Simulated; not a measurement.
# ZrH4 (triplet): one geometry, many settings

Aim: run ZrH4 (triplet) at one geometry under a spread of methods and options, and see what each costs and gives.

Program: an electronic-structure code, Gaussian basis. Level of theory: the settings change from run to run. These are calculated values, not measurements.

38 further runs of the same task are left out: 18 for a known fault of the program, 6 that didn't finish, 14 set aside as unsound or not needed. Runs told in other sessions of the task aren't counted.

## Step 1: What is computed

The geometry is a PBE0/def2-TZVP stationary point (not a proven minimum). No spin-orbit coupling is included. Elements past krypton take def2 core potentials.

5 atoms, charge 0, spin multiplicity 3.

Atoms are counted from 1 here; the program's logs count them from 0.

Bond lengths: Zr1–H2 1.937 Å, Zr1–H3 1.937 Å, Zr1–H4 1.937 Å, Zr1–H5 1.937 Å. Angles: H2–Zr1–H3 129.6°, H2–Zr1–H4 27.6°, H2–Zr1–H5 138.7°, H3–Zr1–H4 138.7°, H3–Zr1–H5 27.6°, H4–Zr1–H5 129.6°.

Coordinates:

```xyz
5

Zr    0.0000    0.0289    0.0000
H     0.4626   -0.6539   -1.7522
H     0.4626   -0.6539    1.7522
H    -0.4626   -0.6539   -1.7522
H    -0.4626   -0.6539    1.7522
```

## Step 2: NEVPT2(4,6)/def2-mTZVP

Input file in.yaml:

```yaml
crystal:
  periodic: [false, false, false]
  atoms:
    - {symbol: Zr, position_ang: [0.000000, 0.028898, 0.000000]}
    - {symbol: H, position_ang: [0.462564, -0.653853, -1.752161]}
    - {symbol: H, position_ang: [0.462564, -0.653853, 1.752161]}
    - {symbol: H, position_ang: [-0.462564, -0.653853, -1.752161]}
    - {symbol: H, position_ang: [-0.462564, -0.653853, 1.752161]}
basis:
  gaussian: {orbitals: def2-mTZVP, point_charges: [{charge: 1.00, position_ang: [4.847, 0.519, 0.542]}]}
magnetization: {spin_polarized: false, initial_magnetization: 2}
correlation: {method: sc_nevpt2, electrons: outside_noble_gas, active_space: {window: {electrons: 4, orbitals: 6}, states: [{multiplicity: 3, weights: [0.5, 1, 1, 1]}, {multiplicity: 5, weights: [1]}]}}
```

Command:

```
$ dft run in.yaml --threads 1 --pin off --events-out ev --progress --plain --max-ram 2393MiB
```

The program printed, shortened:

```text
Functional definition: HF
  name "HF"
  cite "Fock, Z. Phys. 61, 126 (1930) doi:10.1007/BF01340294"
  parent pbe
[...]
919 factors; integrals over basis functions are off by at most 2.3e-7 eV
[...]
mean field -1323.69791053 eV, -48.6450009775 hartree, gradient 5.0e-6 eV, S^2 2.000000; 15 other end points of the search recorded, 0 dependent functions left out
reference -1323.69791053 eV, -48.6450009775 hartree; 9, 7 occupied and 36, 38 virtual orbitals, 919 factors
state -1324.06099063 eV, -48.6583439249 hartree
state -1323.81366615 eV, -48.6492549181 hartree
state -1323.78036283 eV, -48.6480310435 hartree
state -1323.16327008 eV, -48.6253533032 hartree
state -1324.06099063 eV, -48.6583439249 hartree; corrected -1325.87470879 eV, -48.7249968379 hartree
state -1323.81366615 eV, -48.6492549181 hartree; corrected -1325.68374289 eV, -48.7179789706 hartree
state -1323.78036283 eV, -48.6480310435 hartree; corrected -1325.65132433 eV, -48.7167876104 hartree
state -1323.16327008 eV, -48.6253533032 hartree; corrected -1325.02317325 eV, -48.6937034840 hartree
state -1324.26717162 eV, -48.6659209365 hartree
state -1324.26717162 eV, -48.6659209365 hartree; corrected -1325.96462891 eV, -48.7283013414 hartree
an earlier search ended where averaged states of different weights were degenerate, so these states were given the mean of their weights and the orbitals were optimised with it; in the result, neighbours among these states lie up to 2.5e-1 eV apart
Total energy: -1325.62399228 eV, -48.7157831760 hartree
```

Wall time 11 s (1 thread of Arm Neoverse V1, shared host).

From the report: 225 determinants; active occupations (of the averaged states) 1.32, 1.11, 0.85, 0.68, 0.02, 0.02.

## Step 3: HF (UHF)/def2-SVP

Input file in.yaml:

```yaml
crystal:
  periodic: [false, false, false]
  atoms:
    - {symbol: Zr, position_ang: [0.000000, 0.028898, 0.000000]}
    - {symbol: H, position_ang: [0.462564, -0.653853, -1.752161]}
    - {symbol: H, position_ang: [0.462564, -0.653853, 1.752161]}
    - {symbol: H, position_ang: [-0.462564, -0.653853, -1.752161]}
    - {symbol: H, position_ang: [-0.462564, -0.653853, 1.752161]}
basis:
  gaussian: {orbitals: def2-SVP}
magnetization: {spin_polarized: true, initial_magnetization: 2}
hamiltonian: {xc: hf}
scf: {lower_state_search: full}
output: {forces: true, orbitals: {seedname: orbitals}}
```

The command is unchanged.

The program printed, shortened:

```text
Functional definition: HF
  name "HF"
  cite "Fock, Z. Phys. 61, 126 (1930) doi:10.1007/BF01340294"
  parent pbe
[...]
542 factors; integrals over basis functions are off by at most 9.0e-4 eV
[...]
mean field -1323.45714232 eV, -48.6361529089 hartree, gradient 2.7e-10 eV, S^2 2.525880; 18 other end points of the search recorded, 0 dependent functions left out
[...]
reference -1323.45714232 eV, -48.6361529089 hartree; 9, 7 occupied and 42, 44 virtual orbitals, 542 factors
WARN: the results are in doubt because the forces break the atoms' symmetry
Total energy: -1323.45714232 eV, -48.6361529089 hartree
Atom 0 at     0.000000     0.028898     0.000000 Å, force     0.004163     0.394045     0.411416 eV/Å
Atom 1 at     0.462564    -0.653853    -1.752161 Å, force    -0.719551    -0.134092    -0.530748 eV/Å
Atom 2 at     0.462564    -0.653853     1.752161 Å, force     0.085659    -0.059858     0.321051 eV/Å
Atom 3 at    -0.462564    -0.653853    -1.752161 Å, force     0.718523    -0.143088    -0.529562 eV/Å
Atom 4 at    -0.462564    -0.653853     1.752161 Å, force    -0.088793    -0.057008     0.327843 eV/Å
Dipole moment:    -0.001439     0.047288    -0.079502 e Å
In doubt: the forces break the atoms' symmetry
```

It took 7 s on 1 thread of Arm Neoverse V1, shared host.

From the report: ⟨S²⟩ of the determinant 2.526 (pure triplet: 2.00). The determinant of HF (⟨S²⟩ 2.53) is far from a pure spin state, so its energy mixes those of several spin states; that is harmless only where they are near-degenerate. Mind the lines of doubt at the end of the log.

## Step 4: CCSD/def2-SVP

Changes to in.yaml since step 3:

```diff
@@ -9,6 +9,7 @@
 basis:
-  gaussian: {orbitals: def2-SVP}
+  gaussian: {orbitals: def2-SVP, fitting: {mean_field: def2-universal-jkfit}}
 magnetization: {spin_polarized: true, initial_magnetization: 2}
-hamiltonian: {xc: hf}
-scf: {lower_state_search: full}
-output: {forces: true, orbitals: {seedname: orbitals}}
+hamiltonian: {xc: {name: PBE}}
+correlation: {method: ccsd, electrons: outside_noble_gas, diis_vectors: 4}
+accuracy: high
+output: {forces: true}
```

Launched as before.

The program printed, shortened:

```text
Functional definition: PBE
  name "PBE"
  cite "Perdew, Burke & Ernzerhof, Phys. Rev. Lett. 77, 3865 (1996) doi:10.1103/PhysRevLett.77.3865"
  parent pbe
[...]
327 factors; integrals over basis functions are off by at most 3.0e-1 eV
[...]
mean field -1339.87418790 eV, -49.2394682059 hartree, gradient 5.2e-9 eV, S^2 2.001048; 14 other end points of the search recorded, 0 dependent functions left out
4 core orbitals not correlated: weight in the atoms' cores, before any rotation towards them, 0.994 or more for the frozen orbitals, at most 0.006 for the correlated occupied ones
reference -1322.98677995 eV, -48.6188674104 hartree; 5, 3 occupied and 42, 44 virtual orbitals, 327 factors
second order -3.61053591 eV of doubles, -0.18099450 eV of singles
cycle   1  -4.16967191 eV  change   -3.8e-1 eV  update   6.2e-2
[...]
cycle  39  -4.37385687 eV  change   6.4e-12 eV  update  5.5e-10
[...]
Total energy: -1327.36063682 eV, -48.7796036857 hartree
Atom 0 at     0.000000     0.028898     0.000000 Å, force     0.000000     0.116905     0.000000 eV/Å
Atom 1 at     0.462564    -0.653853    -1.752161 Å, force    -0.033116    -0.029226    -0.122399 eV/Å
Atom 2 at     0.462564    -0.653853     1.752161 Å, force    -0.033116    -0.029226     0.122399 eV/Å
Atom 3 at    -0.462564    -0.653853    -1.752161 Å, force     0.033116    -0.029226    -0.122399 eV/Å
Atom 4 at    -0.462564    -0.653853     1.752161 Å, force     0.033116    -0.029226     0.122399 eV/Å
Dipole moment:     0.000000     0.158730    -0.000000 e Å
```

Run time: 45 s. Hardware: 1 thread of Arm Neoverse V1, shared host; peak memory 0.25 GiB.

From the report: ⟨S²⟩ of the determinant 2.001 (pure triplet: 2.00); correlation -4.3739 eV; T1 0.027; largest double amplitude 0.08. The orbitals are Kohn-Sham ones, so correlation energy and T1 don't compare with those on Hartree-Fock orbitals.

## Step 5: The runs in one table

 † marks a result that the program doubts.

| level | correlated | functions | energy (eV) | time |
| --- | --- | --- | --- | --- |
| NEVPT2(4,6)/def2-mTZVP (mean of several states, beside a point charge) | outside noble gas | 45 | -1325.6240 | 11 s |
| HF (UHF)/def2-SVP † |  | 51 | -1323.4571 | 7 s |
| CCSD/def2-SVP (on PBE orbitals) | outside noble gas | 51 | -1327.3606 | 45 s |

## Step 6: Outcome

```
quantity                                  value
    runs                                      3
quickest               HF (UHF)/def2-SVP †, 7 s
 slowest  CCSD/def2-SVP (on PBE orbitals), 45 s
```

What this shows: Total energies in different bases, with other cores or another treatment of relativity can't be set against each other. CCSD/def2-SVP (on PBE orbitals) took 6 times as long as HF (UHF)/def2-SVP †; the jobs differ in more than the method.
